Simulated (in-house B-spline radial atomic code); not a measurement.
**Db⁵⁺: a fraction of an electron removed from 5f**

The exact energy is linear between whole electron numbers. How far does PBE0 stray from that for Db⁵⁺, with charge removed from 5f step by step?

Program: in-house B-spline radial atomic code version 1. Level of theory: scalar-relativistic (spin-free one-electron X2C) PBE0, spin-polarised, spherical fractional occupations, Fermi nucleus, basis-set limit. These are calculated values, not measurements, unless marked.

### Step 1. The atom as given

- element: dubnium (Z = 105)
- charge: +5
- electrons: 100
- configuration: [Rn] 5f14
- Hamiltonian: scalar-relativistic (X2C)
- nucleus: Fermi, rms radius 5.960 fm

The outer shells:

[Rn] 5f14
```
[Rn] core
5f [↑↓][↑↓][↑↓][↑↓][↑↓][↑↓][↑↓]
```

Where spins are not typed, each open shell is filled with up spins first.

### Step 2. The start, at fraction 0

Settings, as recorded:

```ini
Z = 105
electrons = 100.0
configuration = [Rn] 5f14
hamiltonian = x2c
method = pbe0
spin_polarised = True
nucleus = fermi
rms_radius = 5.959947587995139
mass_number = 268
atomic_mass = 268.125669
speed_of_light = 137.035999084
```

The program writes no log. Results of the run, from its result record (rounded, main fields):

```text
{
  "status": "converged",
  "scf [iteration, energy, orbital gradient]": [
    [1, -39499.2559965, 2.46],
    [2, -39508.0222747, 0.61],
    [3, -39515.5483347, 0.135],
    [4, -39515.7570218, 0.0464],
    [5, -39515.7805178, 0.0197],
    [6, -39515.7836802, 0.00138],
    [7, -39515.7836885, 0.000151],
    [8, -39515.7836888, 8.85e-05],
    [9, -39515.783689, 2.43e-06],
    [10, -39515.783689, 3.45e-07]
  ],
  "energy [hartree]": {"total": -39515.783689, "kinetic": 52920.2583855, "nuclear": -106089.257092, "coulomb": 14280.1015188, "exact_exchange": -153.856465338, "xc": -473.030035995},
  "orbitals [hartree, bohr; up spins, the down spins are equal]": [
    ["name", "occ", "eps", "<r>", "<r^2>", "<1/r>", "r_max"],
    ["1s up", 1.0, -5918.8852, 0.010028, 0.00015013, 193.78, 0.0050729],
    ["2s up", 1.0, -1170.6956, 0.04515, 0.002496, 47.612, 0.038526],
    ["2p up", 3.0, -930.49757, 0.044107, 0.0024114, 29.846, 0.033634],
    ["3s up", 1.0, -310.13897, 0.11937, 0.016495, 16.265, 0.1113],
    ["3p up", 3.0, -244.96908, 0.12617, 0.018618, 11.664, 0.11663],
    ["3d up", 5.0, -194.65482, 0.11719, 0.016053, 10.22, 0.096705],
    ["4s up", 1.0, -86.967758, 0.25697, 0.074756, 6.7529, 0.24699],
    ["4p up", 3.0, -65.619661, 0.28118, 0.089976, 5.2048, 0.26887],
    ["4d up", 5.0, -46.632272, 0.29253, 0.098435, 4.5577, 0.27318],
    ["5s up", 1.0, -22.509934, 0.51728, 0.29943, 3.0116, 0.49811],
    ["5p up", 3.0, -15.500045, 0.58678, 0.38671, 2.3917, 0.55817],
    ["4f up", 7.0, -28.834942, 0.2807, 0.091142, 4.1846, 0.23184],
    ["5d up", 5.0, -8.8511169, 0.67646, 0.5194, 1.9833, 0.62242],
    ["6s up", 1.0, -5.1504984, 1.1092, 1.3716, 1.2567, 1.0262],
    ["6p up", 3.0, -3.375052, 1.3584, 2.0616, 0.96159, 1.2312],
    ["5f up", 7.0, -2.9222852, 0.88616, 0.92825, 1.4763, 0.7224]
  ],
  "sum_r [bohr^k]": {"-1": 1084.642, "1": 45.69348, "2": 39.49581}
}
```

Wall time 0.38 s (1 thread, shared host).

### Step 3. 0.12 electron removed from 5f

Changes to the settings of step 2:

```diff
@@ -1,4 +1,4 @@
 Z = 105
-electrons = 100.0
-configuration = [Rn] 5f14
+electrons = 99.88
+configuration = [Rn] 5f13.88
 hamiltonian = x2c
```

Result record:

```text
{
  "status": "converged",
  "scf [iteration, energy, orbital gradient]": [
    [1, -39497.2461326, 2.46],
    [2, -39506.7964795, 0.651],
    [3, -39515.16124, 0.137],
    [4, -39515.3977945, 0.0475],
    [5, -39515.424496, 0.0223],
    [6, -39515.428009, 0.00151],
    [7, -39515.4280162, 0.000125],
    [8, -39515.4280163, 0.000104],
    [9, -39515.4280166, 5.72e-06],
    [10, -39515.4280166, 3.36e-07]
  ],
  "energy [hartree]": {"total": -39515.4280166, "kinetic": 52920.0314611, "nuclear": -106079.240317, "coulomb": 14270.5341687, "exact_exchange": -153.814754559, "xc": -472.93857491},
  "orbitals [hartree, bohr; first row names the columns]": [
    ["name", "occ", "eps", "<r>"],
    ["1s up", 1.0, -5918.9813, 0.010028],
    ["1s down", 1.0, -5918.9813, 0.010028],
    ["2s up", 1.0, -1170.7937, 0.04515],
    ["2s down", 1.0, -1170.7936, 0.04515],
    ["2p up", 3.0, -930.5956, 0.044107],
    ["2p down", 3.0, -930.59555, 0.044107],
    ["3s up", 1.0, -310.23939, 0.11937],
    ["3s down", 1.0, -310.23831, 0.11937],
    ["3p up", 3.0, -245.06955, 0.12617],
    ["3p down", 3.0, -245.06834, 0.12617],
    ["3d up", 5.0, -194.7552, 0.11719],
    ["3d down", 5.0, -194.75406, 0.11719],
    ["4s up", 1.0, -87.067347, 0.25697],
    ["4s down", 1.0, -87.066691, 0.25697],
    ["4p up", 3.0, -65.719024, 0.28118],
    ["4p down", 3.0, -65.718474, 0.28118],
    ["4d up", 5.0, -46.731604, 0.29253],
    ["4d down", 5.0, -46.730961, 0.29252],
    ["5s up", 1.0, -22.609159, 0.51726],
    ["5s down", 1.0, -22.605961, 0.51723],
    ["5p up", 3.0, -15.598534, 0.5867],
    ["5p down", 3.0, -15.594425, 0.58667],
    ["4f up", 7.0, -28.934749, 0.28069],
    ["4f down", 7.0, -28.933494, 0.2807],
    ["5d up", 5.0, -8.947951, 0.6762],
    ["5d down", 5.0, -8.9427869, 0.67618],
    ["6s up", 1.0, -5.2349268, 1.1073],
    ["6s down", 1.0, -5.2320997, 1.1075],
    ["6p up", 3.0, -3.4513087, 1.354],
    ["6p down", 3.0, -3.449448, 1.3544],
    ["5f up", 7.0, -3.0134828, 0.88345],
    ["5f down", 6.88, -3.0056734, 0.88389]
  ],
  "sum_r [bohr^k]": {"-1": 1084.547, "1": 45.52046, "2": 39.20579},
  "energy_minus_base [hartree]": 0.355672435
}
```

Run time: 0.28 s. Hardware: 1 thread, shared host.

energy_minus_base is the energy less that of the reference run.

### Step 4. 0.21 electron removed from 5f

Changes to the settings of step 3:

```diff
@@ -1,4 +1,4 @@
 Z = 105
-electrons = 99.88
-configuration = [Rn] 5f13.88
+electrons = 99.78999999999999
+configuration = [Rn] 5f13.79
 hamiltonian = x2c
```

Result record:

```text
{
  "status": "converged",
  "scf [iteration, energy, orbital gradient]": [
    [1, -39495.7126723, 2.46],
    [2, -39505.8870842, 0.681],
    [3, -39514.8626748, 0.137],
    [4, -39515.1217229, 0.0484],
    [5, -39515.150893, 0.0233],
    [6, -39515.1546704, 0.00152],
    [7, -39515.1546773, 0.0002],
    [8, -39515.1546779, 0.000117],
    [9, -39515.1546783, 5.17e-06],
    [10, -39515.1546783, 3.28e-07]
  ],
  "energy [hartree]": {"total": -39515.1546783, "kinetic": 52919.8554864, "nuclear": -106071.679672, "coulomb": 14263.3226553, "exact_exchange": -153.783617676, "xc": -472.869530446},
  "orbitals [hartree, bohr; first row names the columns]": [
    ["name", "occ", "eps", "<r>"],
    ["1s up", 1.0, -5919.0539, 0.010028],
    ["1s down", 1.0, -5919.0539, 0.010028],
    ["2s up", 1.0, -1170.8677, 0.04515],
    ["2s down", 1.0, -1170.8676, 0.04515],
    ["2p up", 3.0, -930.66959, 0.044107],
    ["2p down", 3.0, -930.66951, 0.044107],
    ["3s up", 1.0, -310.31519, 0.11937],
    ["3s down", 1.0, -310.3133, 0.11937],
    ["3p up", 3.0, -245.14539, 0.12617],
    ["3p down", 3.0, -245.14327, 0.12617],
    ["3d up", 5.0, -194.83097, 0.1172],
    ["3d down", 5.0, -194.82898, 0.11719],
    ["4s up", 1.0, -87.142508, 0.25697],
    ["4s down", 1.0, -87.141358, 0.25697],
    ["4p up", 3.0, -65.794012, 0.28118],
    ["4p down", 3.0, -65.793047, 0.28118],
    ["4d up", 5.0, -46.806567, 0.29252],
    ["4d down", 5.0, -46.805439, 0.29252],
    ["5s up", 1.0, -22.684012, 0.51724],
    ["5s down", 1.0, -22.678401, 0.5172],
    ["5p up", 3.0, -15.672817, 0.58665],
    ["5p down", 3.0, -15.665609, 0.5866],
    ["4f up", 7.0, -29.010073, 0.28069],
    ["4f down", 7.0, -29.007871, 0.28069],
    ["5d up", 5.0, -9.0209688, 0.676],
    ["5d down", 5.0, -9.0119131, 0.67597],
    ["6s up", 1.0, -5.2985301, 1.106],
    ["6s down", 1.0, -5.2935767, 1.1063],
    ["6p up", 3.0, -3.5087661, 1.3507],
    ["6p down", 3.0, -3.5055023, 1.3514],
    ["5f up", 7.0, -3.0822545, 0.88145],
    ["5f down", 6.79, -3.0685578, 0.8822]
  ],
  "sum_r [bohr^k]": {"-1": 1084.475, "1": 45.39154, "2": 38.99109},
  "energy_minus_base [hartree]": 0.629010732
}
```

Wall time 0.27 s (1 thread, shared host).

### Step 5. 0.32 electron removed from 5f

Changes to the settings of step 4:

```diff
@@ -1,4 +1,4 @@
 Z = 105
-electrons = 99.78999999999999
-configuration = [Rn] 5f13.79
+electrons = 99.68
+configuration = [Rn] 5f13.68
 hamiltonian = x2c
```

Result record:

```text
{
  "status": "converged",
  "scf [iteration, energy, orbital gradient]": [
    [1, -39493.8190611, 2.46],
    [2, -39504.7933277, 0.715],
    [3, -39514.4884158, 0.138],
    [4, -39514.7765527, 0.0493],
    [5, -39514.8087862, 0.0243],
    [6, -39514.8128838, 0.0015],
    [7, -39514.8128905, 0.000225],
    [8, -39514.8128914, 0.000115],
    [9, -39514.8128917, 5.32e-06],
    [10, -39514.8128917, 3.22e-07]
  ],
  "energy [hartree]": {"total": -39514.8128917, "kinetic": 52919.6336204, "nuclear": -106062.38339, "coulomb": 14254.467244, "exact_exchange": -153.745737701, "xc": -472.784628259},
  "orbitals [hartree, bohr; first row names the columns]": [
    ["name", "occ", "eps", "<r>"],
    ["1s up", 1.0, -5919.1431, 0.010028],
    ["1s down", 1.0, -5919.1431, 0.010028],
    ["2s up", 1.0, -1170.9587, 0.04515],
    ["2s down", 1.0, -1170.9586, 0.04515],
    ["2p up", 3.0, -930.76058, 0.044107],
    ["2p down", 3.0, -930.76045, 0.044107],
    ["3s up", 1.0, -310.4084, 0.11937],
    ["3s down", 1.0, -310.40552, 0.11937],
    ["3p up", 3.0, -245.23864, 0.12617],
    ["3p down", 3.0, -245.2354, 0.12617],
    ["3d up", 5.0, -194.92415, 0.1172],
    ["3d down", 5.0, -194.92111, 0.11719],
    ["4s up", 1.0, -87.234914, 0.25697],
    ["4s down", 1.0, -87.233156, 0.25697],
    ["4p up", 3.0, -65.886202, 0.28118],
    ["4p down", 3.0, -65.884726, 0.28118],
    ["4d up", 5.0, -46.898725, 0.29252],
    ["4d down", 5.0, -46.897001, 0.29252],
    ["5s up", 1.0, -22.775998, 0.51721],
    ["5s down", 1.0, -22.767419, 0.51715],
    ["5p up", 3.0, -15.764087, 0.58657],
    ["5p down", 3.0, -15.753071, 0.5865],
    ["4f up", 7.0, -29.102676, 0.28069],
    ["4f down", 7.0, -29.09931, 0.28069],
    ["5d up", 5.0, -9.1106638, 0.67575],
    ["5d down", 5.0, -9.0968301, 0.6757],
    ["6s up", 1.0, -5.3765917, 1.1043],
    ["6s down", 1.0, -5.3690325, 1.1048],
    ["6p up", 3.0, -3.5792968, 1.3468],
    ["6p down", 3.0, -3.5743092, 1.3478],
    ["5f up", 7.0, -3.1667391, 0.87904],
    ["5f down", 6.68, -3.1458113, 0.88016]
  ],
  "sum_r [bohr^k]": {"-1": 1084.387, "1": 45.23493, "2": 38.73187},
  "energy_minus_base [hartree]": 0.970797249
}
```

Wall time 0.27 s (1 thread, shared host).

### Step 6. 0.44 electron removed from 5f

Changes to the settings of step 5:

```diff
@@ -1,4 +1,4 @@
 Z = 105
-electrons = 99.68
-configuration = [Rn] 5f13.68
+electrons = 99.56
+configuration = [Rn] 5f13.56
 hamiltonian = x2c
```

Result record:

```text
{
  "status": "converged",
  "scf [iteration, energy, orbital gradient]": [
    [1, -39491.7428148, 2.46],
    [2, -39503.6292304, 0.749],
    [3, -39514.0688042, 0.141],
    [4, -39514.3902715, 0.0503],
    [5, -39514.4258669, 0.0252],
    [6, -39514.4303059, 0.00143],
    [7, -39514.4303126, 0.000167],
    [8, -39514.4303128, 0.000126],
    [9, -39514.4303132, 6e-06],
    [10, -39514.4303132, 3.22e-07]
  ],
  "energy [hartree]": {"total": -39514.4303132, "kinetic": 52919.3830097, "nuclear": -106052.172939, "coulomb": 14244.7556305, "exact_exchange": -153.704642651, "xc": -472.691371839},
  "orbitals [hartree, bohr; first row names the columns]": [
    ["name", "occ", "eps", "<r>"],
    ["1s up", 1.0, -5919.2411, 0.010028],
    ["1s down", 1.0, -5919.2411, 0.010028],
    ["2s up", 1.0, -1171.0587, 0.04515],
    ["2s down", 1.0, -1171.0586, 0.04515],
    ["2p up", 3.0, -930.86052, 0.044107],
    ["2p down", 3.0, -930.86034, 0.044107],
    ["3s up", 1.0, -310.51078, 0.11937],
    ["3s down", 1.0, -310.50681, 0.11937],
    ["3p up", 3.0, -245.34108, 0.12617],
    ["3p down", 3.0, -245.3366, 0.12617],
    ["3d up", 5.0, -195.0265, 0.1172],
    ["3d down", 5.0, -195.0223, 0.11719],
    ["4s up", 1.0, -87.336396, 0.25697],
    ["4s down", 1.0, -87.333969, 0.25697],
    ["4p up", 3.0, -65.987441, 0.28118],
    ["4p down", 3.0, -65.985405, 0.28117],
    ["4d up", 5.0, -46.999928, 0.29252],
    ["4d down", 5.0, -46.997547, 0.29251],
    ["5s up", 1.0, -22.876966, 0.51719],
    ["5s down", 1.0, -22.865129, 0.5171],
    ["5p up", 3.0, -15.864251, 0.58649],
    ["5p down", 3.0, -15.849054, 0.58639],
    ["4f up", 7.0, -29.204371, 0.28068],
    ["4f down", 7.0, -29.199726, 0.28068],
    ["5d up", 5.0, -9.2090727, 0.67547],
    ["5d down", 5.0, -9.189999, 0.67541],
    ["6s up", 1.0, -5.4621517, 1.1024],
    ["6s down", 1.0, -5.4517409, 1.1032],
    ["6p up", 3.0, -3.656618, 1.3426],
    ["6p down", 3.0, -3.649739, 1.3439],
    ["5f up", 7.0, -3.2594382, 0.87645],
    ["5f down", 6.56, -3.2305777, 0.87796]
  ],
  "sum_r [bohr^k]": {"-1": 1084.289, "1": 45.06526, "2": 38.45296},
  "energy_minus_base [hartree]": 1.35337575
}
```

Wall time 0.27 s (1 thread, shared host).

### Step 7. 0.5 electron removed from 5f

Changes to the settings of step 6:

```diff
@@ -1,4 +1,4 @@
 Z = 105
-electrons = 99.56
-configuration = [Rn] 5f13.56
+electrons = 99.5
+configuration = [Rn] 5f13.5
 hamiltonian = x2c
```

Result record:

```text
{
  "status": "converged",
  "scf [iteration, energy, orbital gradient]": [
    [1, -39490.7093954, 2.46],
    [2, -39503.0619814, 0.766],
    [3, -39513.8548179, 0.145],
    [4, -39514.1933304, 0.0508],
    [5, -39514.2305905, 0.0256],
    [6, -39514.2351949, 0.00137],
    [7, -39514.2352017, 0.000127],
    [8, -39514.2352017, 9.19e-05],
    [9, -39514.2352019, 7.05e-06],
    [10, -39514.2352019, 3.19e-07]
  ],
  "energy [hartree]": {"total": -39514.2352019, "kinetic": 52919.2543262, "nuclear": -106047.040885, "coulomb": 14239.8800424, "exact_exchange": -153.684187172, "xc": -472.64449815},
  "orbitals [hartree, bohr; first row names the columns]": [
    ["name", "occ", "eps", "<r>"],
    ["1s up", 1.0, -5919.2903, 0.010028],
    ["1s down", 1.0, -5919.2903, 0.010028],
    ["2s up", 1.0, -1171.109, 0.04515],
    ["2s down", 1.0, -1171.1088, 0.04515],
    ["2p up", 3.0, -930.91075, 0.044107],
    ["2p down", 3.0, -930.91055, 0.044107],
    ["3s up", 1.0, -310.56225, 0.11937],
    ["3s down", 1.0, -310.55773, 0.11937],
    ["3p up", 3.0, -245.39257, 0.12617],
    ["3p down", 3.0, -245.38747, 0.12617],
    ["3d up", 5.0, -195.07795, 0.1172],
    ["3d down", 5.0, -195.07317, 0.11719],
    ["4s up", 1.0, -87.387398, 0.25697],
    ["4s down", 1.0, -87.384636, 0.25697],
    ["4p up", 3.0, -66.038321, 0.28118],
    ["4p down", 3.0, -66.036003, 0.28117],
    ["4d up", 5.0, -47.050788, 0.29252],
    ["4d down", 5.0, -47.048078, 0.29251],
    ["5s up", 1.0, -22.927691, 0.51717],
    ["5s down", 1.0, -22.914215, 0.51707],
    ["5p up", 3.0, -15.914563, 0.58645],
    ["5p down", 3.0, -15.897265, 0.58634],
    ["4f up", 7.0, -29.255479, 0.28068],
    ["4f down", 7.0, -29.250191, 0.28068],
    ["5d up", 5.0, -9.2584939, 0.67533],
    ["5d down", 5.0, -9.2367893, 0.67526],
    ["6s up", 1.0, -5.5050872, 1.1015],
    ["6s down", 1.0, -5.4932472, 1.1023],
    ["6p up", 3.0, -3.6954255, 1.3405],
    ["6p down", 3.0, -3.6875965, 1.3419],
    ["5f up", 7.0, -3.3059949, 0.87517],
    ["5f down", 6.5, -3.2731505, 0.87686]
  ],
  "sum_r [bohr^k]": {"-1": 1084.241, "1": 44.98087, "2": 38.31499},
  "energy_minus_base [hartree]": 1.54848704
}
```

Wall time 0.27 s (1 thread, shared host).

### Step 8. 0.53 electron removed from 5f

Changes to the settings of step 7:

```diff
@@ -1,4 +1,4 @@
 Z = 105
-electrons = 99.5
-configuration = [Rn] 5f13.5
+electrons = 99.47
+configuration = [Rn] 5f13.47
 hamiltonian = x2c
```

Result record:

```text
{
  "status": "converged",
  "scf [iteration, energy, orbital gradient]": [
    [1, -39490.1902211, 2.46],
    [2, -39502.7806311, 0.774],
    [3, -39513.7467016, 0.148],
    [4, -39514.0938967, 0.0511],
    [5, -39514.1319938, 0.0258],
    [6, -39514.1366807, 0.00134],
    [7, -39514.1366875, 0.000103],
    [8, -39514.1366875, 5.51e-05],
    [9, -39514.1366876, 8.41e-06],
    [10, -39514.1366876, 3.16e-07]
  ],
  "energy [hartree]": {"total": -39514.1366876, "kinetic": 52919.1891341, "nuclear": -106044.468182, "coulomb": 14237.4373433, "exact_exchange": -153.673982899, "xc": -472.621000494},
  "orbitals [hartree, bohr; first row names the columns]": [
    ["name", "occ", "eps", "<r>"],
    ["1s up", 1.0, -5919.315, 0.010028],
    ["1s down", 1.0, -5919.315, 0.010028],
    ["2s up", 1.0, -1171.1342, 0.04515],
    ["2s down", 1.0, -1171.134, 0.04515],
    ["2p up", 3.0, -930.93594, 0.044107],
    ["2p down", 3.0, -930.93572, 0.044107],
    ["3s up", 1.0, -310.58805, 0.11937],
    ["3s down", 1.0, -310.58325, 0.11937],
    ["3p up", 3.0, -245.41838, 0.12617],
    ["3p down", 3.0, -245.41298, 0.12617],
    ["3d up", 5.0, -195.10374, 0.1172],
    ["3d down", 5.0, -195.09867, 0.11719],
    ["4s up", 1.0, -87.412965, 0.25696],
    ["4s down", 1.0, -87.410034, 0.25697],
    ["4p up", 3.0, -66.063825, 0.28117],
    ["4p down", 3.0, -66.061365, 0.28117],
    ["4d up", 5.0, -47.076282, 0.29252],
    ["4d down", 5.0, -47.073407, 0.29251],
    ["5s up", 1.0, -22.953113, 0.51717],
    ["5s down", 1.0, -22.938816, 0.51706],
    ["5p up", 3.0, -15.939777, 0.58643],
    ["5p down", 3.0, -15.921426, 0.58631],
    ["4f up", 7.0, -29.281098, 0.28068],
    ["4f down", 7.0, -29.275488, 0.28068],
    ["5d up", 5.0, -9.2832583, 0.67526],
    ["5d down", 5.0, -9.2602356, 0.67518],
    ["6s up", 1.0, -5.5265936, 1.1011],
    ["6s down", 1.0, -5.514038, 1.1019],
    ["6p up", 3.0, -3.7148657, 1.3394],
    ["6p down", 3.0, -3.7065607, 1.341],
    ["5f up", 7.0, -3.3293246, 0.87454],
    ["5f down", 6.47, -3.2944841, 0.87632]
  ],
  "sum_r [bohr^k]": {"-1": 1084.216, "1": 44.93879, "2": 38.24637},
  "energy_minus_base [hartree]": 1.64700138
}
```

Run time: 0.26 s. Hardware: 1 thread, shared host.

[end of part 1 of 2]
